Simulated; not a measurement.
**Triethylaluminium (C6H15Al): a spread of methods and bases**

How do the results and run time of triethylaluminium (C6H15Al) respond when the settings are drawn wide?

Method: the settings change from run to run; program: unnamed code, Gaussian basis.

1 further run of the same task is left out (it didn't finish). Runs told in other sessions of the task aren't counted.

### Step 1. The molecule

An earlier PBE0-D4 in a triple-zeta def2 set relaxation fixed the geometry.

SMILES `C[CH2][Al]([CH2]C)[CH2]C`, 22 atoms, charge 0, spin multiplicity 1.

Atoms are counted from 1 here; the program's logs count them from 0.

Bond lengths: C1–C2 1.528 Å, C1–H8 1.095 Å, C1–H9 1.094 Å, C1–H10 1.094 Å, C2–Al3 1.968 Å, C2–H11 1.099 Å, C2–H12 1.099 Å, Al3–C4 1.968 Å, Al3–C6 1.968 Å, C4–C5 1.528 Å, C4–H13 1.099 Å, C4–H14 1.099 Å, C5–H15 1.094 Å, C5–H16 1.095 Å, C5–H17 1.094 Å, C6–C7 1.528 Å, C6–H18 1.099 Å, C6–H19 1.099 Å and more. Angles: C2–C1–H8 112.5°, C2–C1–H9 111.7°, C2–C1–H10 111.7°, H8–C1–H9 107.0°, H8–C1–H10 107.1°, H9–C1–H10 106.5°, C1–C2–Al3 116.7°, C1–C2–H11 110.1°, C1–C2–H12 110.1°, Al3–C2–H11 107.7°, Al3–C2–H12 107.6°, H11–C2–H12 103.8°, C2–Al3–C4 120.0°, C2–Al3–C6 120.0°, C4–Al3–C6 120.0°, Al3–C4–C5 116.7°, Al3–C4–H13 107.7°, Al3–C4–H14 107.6° and more.

Coordinates:

```
atom    x (Å)    y (Å)    z (Å)
  C1   1.0545  -2.2142  -1.6978
  C2   1.4040  -0.8685  -1.0637
 Al3  -0.0055  -0.0006   0.0001
  C4  -1.7679  -0.8565   0.1827
  C5  -2.8078  -0.1146   1.0214
  C6   0.3472   1.7240   0.8796
  C7   1.7401   2.3220   0.6852
  H8   1.8844  -2.6331  -2.2762
  H9   0.7821  -2.9577  -0.9433
 H10   0.2003  -2.1318  -2.3760
 H11   2.2913  -0.9714  -0.4233
 H12   1.7211  -0.1568  -1.8391
 H13  -2.1575  -1.0370  -0.8292
 H14  -1.6078  -1.8664   0.5862
 H15  -3.0215   0.8780   0.6146
 H16  -3.7608  -0.6506   1.0775
 H17  -2.4643   0.0375   2.0487
 H18  -0.4197   2.4346   0.5403
 H19   0.1352   1.6010   1.9512
 H20   2.5219   1.6544   1.0587
 H21   1.8612   3.2793   1.2025
 H22   1.9602   2.4983  -0.3716
```

### Step 2. B3LYP/cc-pVDZ

Set apart from the defaults: atoms shaken by 0.03 Å, D3(BJ) with three-body dispersion, relativity set to scalar, high accuracy, the search for lower states set to full.

Input file in.yaml:

```yaml
crystal:
  periodic: [false, false, false]
  atoms:
    - {symbol: C, position_ang: [1.060094, -2.158236, -1.758098]}
    - {symbol: C, position_ang: [1.322450, -0.916241, -1.048973]}
    - {symbol: Al, position_ang: [0.008015, -0.005344, 0.015922]}
    - {symbol: C, position_ang: [-1.757994, -0.781994, 0.171710]}
    - {symbol: C, position_ang: [-2.776209, -0.112247, 1.014703]}
    - {symbol: C, position_ang: [0.380393, 1.716425, 0.879778]}
    - {symbol: C, position_ang: [1.791691, 2.320819, 0.665601]}
    - {symbol: H, position_ang: [1.871957, -2.630285, -2.292874]}
    - {symbol: H, position_ang: [0.800188, -2.978307, -0.980200]}
    - {symbol: H, position_ang: [0.213638, -2.142198, -2.392913]}
    - {symbol: H, position_ang: [2.214885, -0.997028, -0.421184]}
    - {symbol: H, position_ang: [1.741521, -0.155329, -1.820948]}
    - {symbol: H, position_ang: [-2.179509, -1.084849, -0.850861]}
    - {symbol: H, position_ang: [-1.624636, -1.874778, 0.579718]}
    - {symbol: H, position_ang: [-3.021597, 0.850592, 0.602303]}
    - {symbol: H, position_ang: [-3.761937, -0.611386, 1.070625]}
    - {symbol: H, position_ang: [-2.434105, 0.046272, 2.046552]}
    - {symbol: H, position_ang: [-0.434298, 2.465711, 0.546459]}
    - {symbol: H, position_ang: [0.157422, 1.589339, 1.945165]}
    - {symbol: H, position_ang: [2.531003, 1.644051, 1.032208]}
    - {symbol: H, position_ang: [1.871073, 3.276652, 1.231088]}
    - {symbol: H, position_ang: [1.983617, 2.517076, -0.403227]}
basis:
  gaussian: {orbitals: cc-pVDZ}
hamiltonian: {xc: {name: B3LYP}, dispersion: d3bjatm, pseudopotentials: {relativity: scalar}}
accuracy: high
scf: {lower_state_search: full}
output: {forces: true}
```

Started as:

```console
dft run in.yaml --threads 2 --pin off --events-out ev --progress --plain --max-ram 22528MiB --backend cpu
```

Standard output (excerpt; [...] marks lines left out):

```text
Functional definition: B3LYP
  name "B3LYP"
  cite "Stephens, Devlin, Chabalowski & Frisch, J. Phys. Chem. 98, 11623 (1994) doi:10.1021/j100096a001"
  cite "Becke, Phys. Rev. A 38, 3098 (1988) doi:10.1103/PhysRevA.38.3098"
  cite "Lee, Yang & Parr, Phys. Rev. B 37, 785 (1988) doi:10.1103/PhysRevB.37.785"
  cite "Vosko, Wilk & Nusair, Can. J. Phys. 58, 1200 (1980) doi:10.1139/p80-159"
[...]
4472 factors; integrals over basis functions are off by at most 2.7e-8 eV
[...]
mean field -13077.29476494 eV, -480.5817185027 hartree, gradient 5.2e-8 eV, S^2 0.000000; 0 other end points of the search recorded, 0 dependent functions left out
[...]
reference -13077.29482758 eV, -480.5817208049 hartree; 32, 32 occupied and 145, 145 virtual orbitals, 4472 factors
Total energy: -13078.09910781 eV, -480.6112775581 hartree
Relativity: scalar
Atom 0 at     1.060094    -2.158236    -1.758098 Å, force    -0.500990    -3.528092     1.900649 eV/Å
Atom 1 at     1.322450    -0.916241    -1.048973 Å, force     1.815140     2.807417    -0.953011 eV/Å
Atom 2 at     0.008015    -0.005344     0.015922 Å, force    -0.361474     0.358478    -0.086881 eV/Å
Atom 3 at    -1.757994    -0.781994     0.171710 Å, force    -0.007530    -3.341571    -0.851080 eV/Å
Atom 4 at    -2.776209    -0.112247     1.014703 Å, force    -1.178849     0.235848     0.663565 eV/Å
Atom 5 at     0.380393     1.716425     0.879778 Å, force    -0.632770     0.916990    -0.772424 eV/Å
Atom 6 at     1.791691     2.320819     0.665601 Å, force    -1.492032     0.908906     0.074061 eV/Å
Atom 7 at     1.871957    -2.630285    -2.292874 Å, force     0.789643     0.099739    -0.557871 eV/Å
Atom 8 at     0.800188    -2.978307    -0.980200 Å, force     0.121519     0.836434    -0.905798 eV/Å
Atom 9 at     0.213638    -2.142198    -2.392913 Å, force    -1.261388     0.208502    -1.082528 eV/Å
Atom 10 at     2.214885    -0.997028    -0.421184 Å, force     0.417364    -0.225270     0.444266 eV/Å
Atom 11 at     1.741521    -0.155329    -1.820948 Å, force    -0.656487    -0.482137     0.865966 eV/Å
Atom 12 at    -2.179509    -1.084849    -0.850861 Å, force     0.399811     0.659287     0.756923 eV/Å
Atom 13 at    -1.624636    -1.874778     0.579718 Å, force     0.168324     1.384324    -0.384986 eV/Å
Atom 14 at    -3.021597     0.850592     0.602303 Å, force    -0.114715     1.107566    -0.191194 eV/Å
Atom 15 at    -3.761937    -0.611386     1.070625 Å, force     0.152467    -0.307254     0.065734 eV/Å
Atom 16 at    -2.434105     0.046272     2.046552 Å, force     0.039893     0.058419     0.137551 eV/Å
Atom 17 at    -0.434298     2.465711     0.546459 Å, force     0.907855    -0.847928     0.271760 eV/Å
Atom 18 at     0.157422     1.589339     1.945165 Å, force     0.060579     0.021596     0.444653 eV/Å
Atom 19 at     2.531003     1.644051     1.032208 Å, force     1.015748    -0.674297     0.353188 eV/Å
Atom 20 at     1.871073     3.276652     1.231088 Å, force     0.249344    -0.220003    -0.295514 eV/Å
Atom 21 at     1.983617     2.517076    -0.403227 Å, force     0.068549     0.023046     0.102972 eV/Å
Dipole moment:     0.046183     0.010127     0.027945 e Å
```

It took 23 s on 2 threads of AMD EPYC 7R13, shared host; peak memory 1.2 GiB.

Largest force 4.039 eV/Å, dipole 0.26 D.

### Step 3. PBE/aug-cc-pVTZ

Options: atoms shaken by 0.15 Å, D3(BJ) dispersion, relativity set to none.

Input file in.yaml:

```yaml
crystal:
  periodic: [false, false, false]
  atoms:
    - {symbol: C, position_ang: [0.804333, -2.104321, -1.581472]}
    - {symbol: C, position_ang: [1.473795, -0.793592, -1.042494]}
    - {symbol: Al, position_ang: [-0.081608, 0.119654, 0.242408]}
    - {symbol: C, position_ang: [-1.609169, -0.816153, 0.419541]}
    - {symbol: C, position_ang: [-2.870520, -0.109835, 0.944583]}
    - {symbol: C, position_ang: [0.349302, 1.626788, 0.745915]}
    - {symbol: C, position_ang: [1.890928, 2.236564, 0.599334]}
    - {symbol: H, position_ang: [1.891032, -2.596656, -2.153774]}
    - {symbol: H, position_ang: [0.962195, -2.821596, -0.881332]}
    - {symbol: H, position_ang: [0.106521, -2.209006, -2.230650]}
    - {symbol: H, position_ang: [2.423173, -0.836626, -0.438831]}
    - {symbol: H, position_ang: [2.005719, 0.002600, -1.703151]}
    - {symbol: H, position_ang: [-2.458401, -0.952465, -0.891111]}
    - {symbol: H, position_ang: [-1.770659, -1.916117, 0.634085]}
    - {symbol: H, position_ang: [-3.281329, 0.953929, 0.749622]}
    - {symbol: H, position_ang: [-3.775007, -0.886039, 0.795021]}
    - {symbol: H, position_ang: [-2.281675, -0.090726, 1.976231]}
    - {symbol: H, position_ang: [-0.233596, 2.499444, 0.709600]}
    - {symbol: H, position_ang: [-0.029379, 1.767926, 1.597078]}
    - {symbol: H, position_ang: [2.626060, 1.499507, 0.748310]}
    - {symbol: H, position_ang: [2.002665, 3.344994, 1.424717]}
    - {symbol: H, position_ang: [2.181254, 2.805317, -0.662179]}
basis:
  gaussian: {orbitals: aug-cc-pVTZ}
hamiltonian: {xc: {name: PBE}, dispersion: d3bj, pseudopotentials: {relativity: none}}
output: {forces: true}
```

Started as:

```console
dft run in.yaml --threads 2 --pin off --events-out ev --progress --plain --max-ram 22528MiB --backend cuda --devices 0, --max-vram 18GiB
```

Standard output (excerpt; [...] marks lines left out):

```text
Functional definition: PBE
  name "PBE"
  cite "Perdew, Burke & Ernzerhof, Phys. Rev. Lett. 77, 3865 (1996) doi:10.1103/PhysRevLett.77.3865"
  parent pbe
[...]
2494 factors; their error is unknown
[...]
mean field -13043.14891413 eV, -479.3268816305 hartree, gradient 6.9e-5 eV, S^2 0.000000; 0 other end points of the search recorded, 0 dependent functions left out
[...]
reference -13043.14902445 eV, -479.3268856845 hartree; 32, 32 occupied and 639, 639 virtual orbitals, 2494 factors
Total energy: -13043.66361702 eV, -479.3457966126 hartree
Atom 0 at     0.804333    -2.104321    -1.581472 Å, force    11.023991     1.616931     0.992682 eV/Å
Atom 1 at     1.473795    -0.793592    -1.042494 Å, force    -1.121904     2.309319     1.026446 eV/Å
Atom 2 at    -0.081608     0.119654     0.242408 Å, force     2.553007    -6.637624    -5.476021 eV/Å
[...]
Atom 12 at    -2.458401    -0.952465    -0.891111 Å, force     3.216123    -0.056327     1.681334 eV/Å
Atom 13 at    -1.770659    -1.916117     0.634085 Å, force     0.584403     1.085431     0.049320 eV/Å
Atom 14 at    -3.281329     0.953929     0.749622 Å, force     1.258201    -1.479719    -0.340662 eV/Å
Atom 15 at    -3.775007    -0.886039     0.795021 Å, force     1.602433     1.860763     1.094386 eV/Å
Atom 16 at    -2.281675    -0.090726     1.976231 Å, force    -2.956949     0.466490    -0.149669 eV/Å
Atom 17 at    -0.233596     2.499444     0.709600 Å, force    -1.421696     2.085823    -2.369396 eV/Å
Atom 18 at    -0.029379     1.767926     1.597078 Å, force    -1.651783    -0.150933     9.075407 eV/Å
Atom 19 at     2.626060     1.499507     0.748310 Å, force     1.192859    -0.798999     0.484545 eV/Å
Atom 20 at     2.002665     3.344994     1.424717 Å, force    -0.059890    -3.490336    -2.332502 eV/Å
Atom 21 at     2.181254     2.805317    -0.662179 Å, force    -1.167869    -1.830558     3.664090 eV/Å
Dipole moment:    -0.251966     0.204014     0.412250 e Å
```

Wall time 3.7 s (1 × H100 (card shared with other runs) with 2 threads of AMD EPYC 7R13, shared host); peak host memory 1.2 GiB.

Largest force 11.186 eV/Å, dipole 2.52 D.

### Step 4. B3LYP/6-31G*

Options: density fitting with cc-pVTZ-jkfit, D3(BJ) with three-body dispersion.

Input file in.yaml:

```yaml
crystal:
  periodic: [false, false, false]
  atoms:
    - {symbol: C, position_ang: [1.054540, -2.214220, -1.697824]}
    - {symbol: C, position_ang: [1.404020, -0.868545, -1.063675]}
    - {symbol: Al, position_ang: [-0.005535, -0.000585, 0.000143]}
    - {symbol: C, position_ang: [-1.767923, -0.856503, 0.182689]}
    - {symbol: C, position_ang: [-2.807800, -0.114636, 1.021416]}
    - {symbol: C, position_ang: [0.347213, 1.724011, 0.879610]}
    - {symbol: C, position_ang: [1.740072, 2.321965, 0.685246]}
    - {symbol: H, position_ang: [1.884366, -2.633107, -2.276165]}
    - {symbol: H, position_ang: [0.782123, -2.957720, -0.943284]}
    - {symbol: H, position_ang: [0.200329, -2.131751, -2.375957]}
    - {symbol: H, position_ang: [2.291315, -0.971431, -0.423301]}
    - {symbol: H, position_ang: [1.721111, -0.156756, -1.839099]}
    - {symbol: H, position_ang: [-2.157541, -1.036987, -0.829190]}
    - {symbol: H, position_ang: [-1.607768, -1.866386, 0.586162]}
    - {symbol: H, position_ang: [-3.021481, 0.877960, 0.614563]}
    - {symbol: H, position_ang: [-3.760813, -0.650584, 1.077533]}
    - {symbol: H, position_ang: [-2.464327, 0.037504, 2.048681]}
    - {symbol: H, position_ang: [-0.419730, 2.434603, 0.540308]}
    - {symbol: H, position_ang: [0.135222, 1.600982, 1.951215]}
    - {symbol: H, position_ang: [2.521936, 1.654418, 1.058747]}
    - {symbol: H, position_ang: [1.861175, 3.279286, 1.202489]}
    - {symbol: H, position_ang: [1.960193, 2.498282, -0.371608]}
basis:
  gaussian: {orbitals: "6-31G*", fitting: {mean_field: cc-pVTZ-jkfit}}
hamiltonian: {xc: {name: B3LYP}, dispersion: d3bjatm}
output: {forces: true}
```

Started as:

```console
dft run in.yaml --threads 2 --pin off --events-out ev --progress --plain --max-ram 22528MiB --backend cpu
```

Standard output (excerpt; [...] marks lines left out):

```text
Functional definition: B3LYP
  name "B3LYP"
  cite "Stephens, Devlin, Chabalowski & Frisch, J. Phys. Chem. 98, 11623 (1994) doi:10.1021/j100096a001"
  cite "Becke, Phys. Rev. A 38, 3098 (1988) doi:10.1103/PhysRevA.38.3098"
  cite "Lee, Yang & Parr, Phys. Rev. B 37, 785 (1988) doi:10.1103/PhysRevB.37.785"
  cite "Vosko, Wilk & Nusair, Can. J. Phys. 58, 1200 (1980) doi:10.1139/p80-159"
[...]
1045 factors; integrals over basis functions are off by at most 1.3e-1 eV
[...]
mean field -13064.49472066 eV, -480.1113255515 hartree, gradient 4.1e-5 eV, S^2 0.000000; 0 other end points of the search recorded, 0 dependent functions left out
[...]
reference -13064.49501283 eV, -480.1113362888 hartree; 32, 32 occupied and 107, 107 virtual orbitals, 1045 factors
Total energy: -13065.29805260 eV, -480.1408474561 hartree
[...]
Atom 12 at    -2.157541    -1.036987    -0.829190 Å, force    -0.057034    -0.018907    -0.085750 eV/Å
Atom 13 at    -1.607768    -1.866386     0.586162 Å, force    -0.006933    -0.095099     0.043747 eV/Å
Atom 14 at    -3.021481     0.877960     0.614563 Å, force    -0.026169     0.100424    -0.046158 eV/Å
Atom 15 at    -3.760813    -0.650584     1.077533 Å, force    -0.115297    -0.053246     0.013723 eV/Å
Atom 16 at    -2.464327     0.037504     2.048681 Å, force     0.033794     0.010180     0.108505 eV/Å
Atom 17 at    -0.419730     2.434603     0.540308 Å, force    -0.058341     0.083349    -0.024700 eV/Å
Atom 18 at     0.135222     1.600982     1.951215 Å, force    -0.007616     0.007976     0.103310 eV/Å
Atom 19 at     2.521936     1.654418     1.058747 Å, force     0.080138    -0.066993     0.044231 eV/Å
Atom 20 at     1.861175     3.279286     1.202489 Å, force     0.025193     0.111176     0.055702 eV/Å
Atom 21 at     1.960193     2.498282    -0.371608 Å, force     0.019535     0.023586    -0.108601 eV/Å
Dipole moment:    -0.000260     0.000022     0.000016 e Å
```

It took 3 s on 2 threads of AMD EPYC 7R13, shared host; peak memory 0.38 GiB.

Largest force 0.186 eV/Å, dipole 0.00 D.

### Step 5. wB97X-V/STO-3G

in.yaml, as its differences from that of step 4:

```diff
@@ -26,4 +26,3 @@
 basis:
-  gaussian: {orbitals: "6-31G*", fitting: {mean_field: cc-pVTZ-jkfit}}
-hamiltonian: {xc: {name: B3LYP}, dispersion: d3bjatm}
-output: {forces: true}
+  gaussian: {orbitals: STO-3G}
+hamiltonian: {xc: {name: wB97X-V}}
```

Launched as before.

Standard output (excerpt; [...] marks lines left out):

```text
Functional definition: wB97X-V
  name "wB97X-V"
  cite "Mardirossian & Head-Gordon, Phys. Chem. Chem. Phys. 16, 9904 (2014) doi:10.1039/C3CP54374A"
  cite "Becke, J. Chem. Phys. 107, 8554 (1997) doi:10.1063/1.475007"
  cite "Vydrov & Van Voorhis, J. Chem. Phys. 133, 244103 (2010) doi:10.1063/1.3521275"
[...]
      + integral(e_c_pw_opposite_spin*poly(b97_u_opposite, cos0, cos1)) + vv10(b, c)
727 factors; integrals over basis functions are off by at most 6.1e-5 eV
312 factors; integrals over basis functions are off by at most 1.8e-6 eV
[...]
mean field -12907.53262450 eV, -474.3430749106 hartree, gradient 3.8e-5 eV, S^2 0.000000; 0 other end points of the search recorded, 0 dependent functions left out
reference -12907.53262276 eV, -474.3430748468 hartree; 32, 32 occupied and 22, 22 virtual orbitals, 727 factors
Total energy: -12907.53262276 eV, -474.3430748468 hartree
```

Wall time 4.9 s (2 threads of AMD EPYC 7R13, shared host); peak memory 0.31 GiB.

### Step 6. revPBE/cc-pVDZ

in.yaml, as its differences from that of step 5:

```diff
@@ -26,3 +26,4 @@
 basis:
-  gaussian: {orbitals: STO-3G}
-hamiltonian: {xc: {name: wB97X-V}}
+  gaussian: {orbitals: cc-pVDZ}
+hamiltonian: {xc: {name: revPBE}}
+output: {forces: true}
```

The command is unchanged.

Standard output (excerpt; [...] marks lines left out):

```text
Functional definition: revPBE
  name "revPBE"
  cite "Zhang & Yang, Phys. Rev. Lett. 80, 890 (1998) doi:10.1103/PhysRevLett.80.890"
  cite "Perdew, Burke & Ernzerhof, Phys. Rev. Lett. 77, 3865 (1996) doi:10.1103/PhysRevLett.77.3865"
[...]
2203 factors; their error is unknown
[...]
mean field -13060.50592211 eV, -479.9647399085 hartree, gradient 3.5e-5 eV, S^2 0.000000; 0 other end points of the search recorded, 0 dependent functions left out
[...]
reference -13060.50597873 eV, -479.9647419896 hartree; 32, 32 occupied and 145, 145 virtual orbitals, 2203 factors
Total energy: -13060.50597873 eV, -479.9647419896 hartree
Atom 0 at     1.054540    -2.214220    -1.697824 Å, force     0.079749     0.136334     0.045330 eV/Å
Atom 1 at     1.404020    -0.868545    -1.063675 Å, force    -0.177257    -0.129677    -0.002788 eV/Å
[...]
Atom 12 at    -2.157541    -1.036987    -0.829190 Å, force    -0.192468    -0.118235    -0.524454 eV/Å
Atom 13 at    -1.607768    -1.866386     0.586162 Å, force     0.082867    -0.534158     0.184712 eV/Å
Atom 14 at    -3.021481     0.877960     0.614563 Å, force    -0.140688     0.524473    -0.195069 eV/Å
Atom 15 at    -3.760813    -0.650584     1.077533 Å, force    -0.523967    -0.258527     0.052165 eV/Å
Atom 16 at    -2.464327     0.037504     2.048681 Å, force     0.149028     0.087635     0.551038 eV/Å
Atom 17 at    -0.419730     2.434603     0.540308 Å, force    -0.412560     0.363318    -0.154401 eV/Å
Atom 18 at     0.135222     1.600982     1.951215 Å, force    -0.134582    -0.053700     0.551297 eV/Å
Atom 19 at     2.521936     1.654418     1.058747 Å, force     0.434023    -0.325613     0.195757 eV/Å
Atom 20 at     1.861175     3.279286     1.202489 Å, force     0.100459     0.513403     0.263465 eV/Å
Atom 21 at     1.960193     2.498282    -0.371608 Å, force     0.141747     0.112756    -0.547058 eV/Å
Dipole moment:    -0.000259     0.000023     0.000005 e Å
```

Run time: 3.6 s. Hardware: 2 threads of AMD EPYC 7R13, shared host; peak memory 0.32 GiB.

Largest force 0.588 eV/Å, dipole 0.00 D.

### Step 7. SVWN5/def2-TZVPP

Set apart from the defaults: a grid of angular degree 23, relativity set to scalar, the search for lower states set to off.

in.yaml, as its differences from that of step 6:

```diff
@@ -26,4 +26,5 @@
 basis:
-  gaussian: {orbitals: cc-pVDZ}
-hamiltonian: {xc: {name: revPBE}}
+  gaussian: {orbitals: def2-TZVPP, final_grid: {core_spheres: 8, valence_spheres: 7, degree: 23}}
+hamiltonian: {xc: {name: SVWN5}, pseudopotentials: {relativity: scalar}}
+scf: {lower_state_search: off}
 output: {forces: true}
```

Started as:

```console
dft run in.yaml --threads 2 --pin off --events-out ev --progress --plain --max-ram 22528MiB --backend cuda --devices 0, --max-vram 18GiB
```

Standard output (excerpt; [...] marks lines left out):

```text
Functional definition: SVWN5
  name "SVWN5"
  cite "Dirac, Proc. Camb. Phil. Soc. 26, 376 (1930) doi:10.1017/S0305004100016108"
  cite "Slater, Phys. Rev. 81, 385 (1951) doi:10.1103/PhysRev.81.385"
  cite "Vosko, Wilk & Nusair, Can. J. Phys. 58, 1200 (1980) doi:10.1139/p80-159"
[...]
2234 factors; their error is unknown
[...]
mean field -12989.34691212 eV, -477.3496945250 hartree, gradient 4.0e-6 eV, S^2 0.000000; 0 other end points of the search recorded, 0 dependent functions left out
[...]
reference -12989.34694955 eV, -477.3496959004 hartree; 32, 32 occupied and 406, 406 virtual orbitals, 2234 factors
Total energy: -12989.34694955 eV, -477.3496959004 hartree
Relativity: scalar
Atom 0 at     1.054540    -2.214220    -1.697824 Å, force     0.079275     0.478498     0.243682 eV/Å
Atom 1 at     1.404020    -0.868545    -1.063675 Å, force    -0.411050    -0.269298     0.008254 eV/Å
[...]
Atom 14 at    -3.021481     0.877960     0.614563 Å, force    -0.041242     0.237191    -0.090978 eV/Å
Atom 15 at    -3.760813    -0.650584     1.077533 Å, force    -0.225661    -0.124535     0.014766 eV/Å
Atom 16 at    -2.464327     0.037504     2.048681 Å, force     0.086847     0.044235     0.238784 eV/Å
Atom 17 at    -0.419730     2.434603     0.540308 Å, force    -0.195740     0.134877    -0.071896 eV/Å
Atom 18 at     0.135222     1.600982     1.951215 Å, force    -0.075808    -0.044614     0.231081 eV/Å
Atom 19 at     2.521936     1.654418     1.058747 Å, force     0.188289    -0.161539     0.081031 eV/Å
Atom 20 at     1.861175     3.279286     1.202489 Å, force     0.034228     0.225641     0.119828 eV/Å
Atom 21 at     1.960193     2.498282    -0.371608 Å, force     0.056915     0.034695    -0.251067 eV/Å
Dipole moment:    -0.000288     0.000075     0.000120 e Å
Checks for a lower state left out: stability, starts, cluster_reference, orbital_swaps, neighbouring_geometries, increment
```

Run time: 3.4 s. Hardware: 1 × H100 (card shared with other runs) with 2 threads of AMD EPYC 7R13, shared host; peak host memory 0.96 GiB.

Largest force 0.543 eV/Å, dipole 0.00 D.

[end of part 1 of 2]
